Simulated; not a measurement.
# Cs2KYCl6: one candidate structure

Aim: relax Cs2KYCl6 from this start, structure listed in a database for this formula (Fm-3m, No. 225), and see where it ends.

Method: DFT PBE, scalar-relativistic, plane waves, PAW.

### Step 1. The system as given

It takes space group Fm-3m (No. 225, cubic). Conventional cell: a = 11.355 Å, b = 11.355 Å, c = 11.355 Å, α = 90.00°, β = 90.00°, γ = 90.00°. Around K (site symmetry m-3m) lie 6 Cl at 3.03 Å. Cs (site symmetry -43m) is surrounded by 12 Cl at 4.02 Å. Y (site symmetry m-3m) has 6 Cl at 2.64 Å in its first shell of neighbours. Cl (site symmetry 4mm) has 1 Y at 2.64 Å and 1 K at 3.03 Å in its first shell of neighbours.

Structure file:

```xyz
10
Lattice="0.0000 5.6775 5.6775 5.6775 0.0000 5.6775 5.6775 5.6775 0.0000" Properties=species:S:1:pos:R:3 pbc="T T T"
K     5.6775    5.6775    5.6775
Cs    8.5162    8.5162    8.5162
Cs    2.8387    2.8387    2.8387
Y     0.0000    0.0000    0.0000
Cl    2.6448    5.6775    5.6775
Cl    5.6775    5.6775    2.6448
Cl    8.7102    5.6775    5.6775
Cl    5.6775    2.6448    5.6775
Cl    5.6775    8.7102    5.6775
Cl    5.6775    5.6775    8.7102
```

### Step 2. A first look at the start

input.yaml

```yaml
crystal:
  lattice:
    - [0.0, 5.677466, 5.677466]
    - [5.677466, 0.0, 5.677466]
    - [5.677466, 5.677466, 0.0]
  atoms:
    - { symbol: K, position: [0.5, 0.5, 0.5] }
    - { symbol: Cs, position: [0.75, 0.75, 0.75] }
    - { symbol: Cs, position: [0.25, 0.25, 0.25] }
    - { symbol: "Y", position: [0.0, 0.0, 0.0] }
    - { symbol: Cl, position: [0.767081, 0.232919, 0.232919] }
    - { symbol: Cl, position: [0.232919, 0.232919, 0.767081] }
    - { symbol: Cl, position: [0.232919, 0.767081, 0.767081] }
    - { symbol: Cl, position: [0.232919, 0.767081, 0.232919] }
    - { symbol: Cl, position: [0.767081, 0.232919, 0.767081] }
    - { symbol: Cl, position: [0.767081, 0.767081, 0.232919] }
basis:
  ecutwfc: 420
kpoints:
  mp_grid: { grid: [4, 4, 4] }
hamiltonian:
  xc: pbe
scf:
  occupations: { method: gaussian, width: 0.1 }
  lower_state_search: "off"
output:
  forces: true
  stress: true
  eigenvalues: true
```

Launch:

```bash
$ dft run input.yaml --threads 1 --pin off --max-ram 2560MiB --backend cpu --events-out ev --progress --plain --runs-dir out
```

Standard output:

```text
[... 38 lines left out ...]
SCF 1 converged in 6 iterations: F = -23226.793156 eV  dr2 = 5.26e-9
SCF converged after 6 iterations
Free energy (F): -23226.793156 eV
Harris-Foulkes:  -23226.793156 eV  (|F-HF|=3.86e-9)
Internal energy: -23226.793156 eV  (E = F + TS)
E sigma→0 (E₀):  -23226.793156 eV
Fermi energy:    3.662649 eV
--- Per-component energies (eV) ---
  E_band       = -564.442437
  E_kinetic    = 1810.552545
  E_local      = -3926.349199  (includes V_loc(G=0)·N_el)
  E_nonlocal   = 292.614259
  E_hartree    = 1357.944716
  E_xc         = -1302.896133
  E_vxc        = -1352.552593  (∫ρ·V_xc dr)
  E_paw        = -17696.290157  (= ΣΔE_a)
  E_vpaw       = -104.596604  (= ΣTr[D̂ρ^β])
  E_aug_tail   = 0.000535  (compensation charges beyond the density's cutoff)
  E_ewald      = -3762.369722
  E_smearing   = -0.000000  (= −TS)
  E_closure    = 0.000000  (closes the sum)
  Σ components = -23226.793156   (vs F -23226.793156, Δ=0.00e0)
--- Forces (eV/Å), atoms counted from 1 ---
  atom   1  K      0.00000000    -0.00000000     0.00000000
  atom   2  Cs    -0.00000000    -0.00000000    -0.00000000
  atom   3  Cs    -0.00000000    -0.00000000     0.00000000
  atom   4  Y     -0.00000000     0.00000000     0.00000000
  atom   5  Cl    -0.04050199    -0.00000000     0.00000000
  atom   6  Cl     0.00000000     0.00000000    -0.04050199
  atom   7  Cl     0.04050199     0.00000000     0.00000000
  atom   8  Cl     0.00000000    -0.04050199    -0.00000000
  atom   9  Cl    -0.00000000     0.04050199    -0.00000000
  atom  10  Cl     0.00000000    -0.00000000     0.04050199
  max |Σ_I F_I| component: 8.38e-18 eV/Å
--- Stress (GPa, compression-positive) ---
       -0.123325       0.000000      -0.000000
        0.000000      -0.123325       0.000000
       -0.000000      -0.000000      -0.123325
  P = ⅓ Tr σ = -0.1233 GPa (-1.233 kbar)
--- Band table (eV; the first three rows and the last of 8) ---
  k-point 0: bands = ["-39.3353", "-26.1066", "-19.3799", "-19.3799", "-19.3799", "-18.2097", "-18.2054", "-11.5510", "-11.3082", "-11.3082", "-11.2893", "-11.2893", "-11.2893", "-9.5642", "-9.5642", "-9.5642", "-5.0505", "-5.0505", "-5.0505", "-4.9991", "-4.9991", "-4.9991", "-1.0874", "-0.3510", "-0.3510", "-0.1698", "-0.1698", "-0.1698", "-0.0667", "-0.0667", "-0.0667", "0.6680", "0.6680", "0.6680", "0.8785", "0.8785", "0.8785", "1.1073", "1.1073", "1.1073", "6.2155", "6.3045", "6.3045", "6.3045", "7.5264", "7.5264", "7.9300", "7.9300", "7.9300"]
  k-point 1: bands = ["-39.3353", "-26.1066", "-19.3800", "-19.3799", "-19.3799", "-18.2090", "-18.2060", "-11.5624", "-11.3610", "-11.3610", "-11.2755", "-11.2340", "-11.2340", "-9.5744", "-9.5677", "-9.5677", "-5.0376", "-5.0376", "-5.0223", "-5.0012", "-5.0012", "-4.9875", "-0.9573", "-0.3408", "-0.3408", "-0.1986", "-0.1648", "-0.1249", "-0.1249", "-0.0231", "-0.0231", "0.5777", "0.5777", "0.6409", "0.7120", "0.8291", "0.8291", "1.0250", "1.0250", "1.0556", "6.3874", "6.4233", "6.4233", "6.6864", "7.8249", "7.8249", "7.9818", "8.1574", "8.1574"]
  k-point 2: bands = ["-39.3353", "-26.1066", "-19.3800", "-19.3799", "-19.3799", "-18.2074", "-18.2073", "-11.5731", "-11.3856", "-11.3856", "-11.2625", "-11.2069", "-11.2069", "-9.5847", "-9.5713", "-9.5713", "-5.0155", "-5.0155", "-5.0124", "-5.0124", "-4.9862", "-4.9831", "-0.7813", "-0.3314", "-0.3314", "-0.3096", "-0.1766", "-0.0594", "-0.0594", "0.0233", "0.0233", "0.3646", "0.4661", "0.4661", "0.7756", "0.7918", "0.7918", "0.9328", "0.9328", "0.9843", "6.4725", "6.5371", "6.5371", "7.5834", "7.5928", "8.3635", "8.3635", "8.4098", "8.4098"]
  k-point 7: bands = ["-39.3353", "-26.1066", "-19.3800", "-19.3800", "-19.3799", "-18.2073", "-18.2073", "-11.5369", "-11.3518", "-11.3483", "-11.2928", "-11.2928", "-11.2209", "-9.5757", "-9.5635", "-9.5635", "-5.0097", "-5.0051", "-5.0035", "-5.0035", "-4.9819", "-4.9796", "-0.7926", "-0.6033", "-0.3385", "-0.2002", "-0.2002", "-0.0473", "0.0247", "0.0449", "0.0449", "0.5368", "0.5368", "0.5986", "0.6508", "0.6508", "0.6761", "0.7569", "0.9668", "0.9668", "6.5322", "6.5322", "6.7111", "7.7298", "8.1516", "8.1516", "8.4486", "8.5311", "8.7016"]
```

It took 9.3 s on 1 thread of Arm Neoverse V2, shared host; peak memory 0.59 GiB.

The probe gives pressure -0.1 GPa, largest force 0.04 eV/Å, gap on this mesh 5.11 eV.

(Continued in part 2 of 2.)
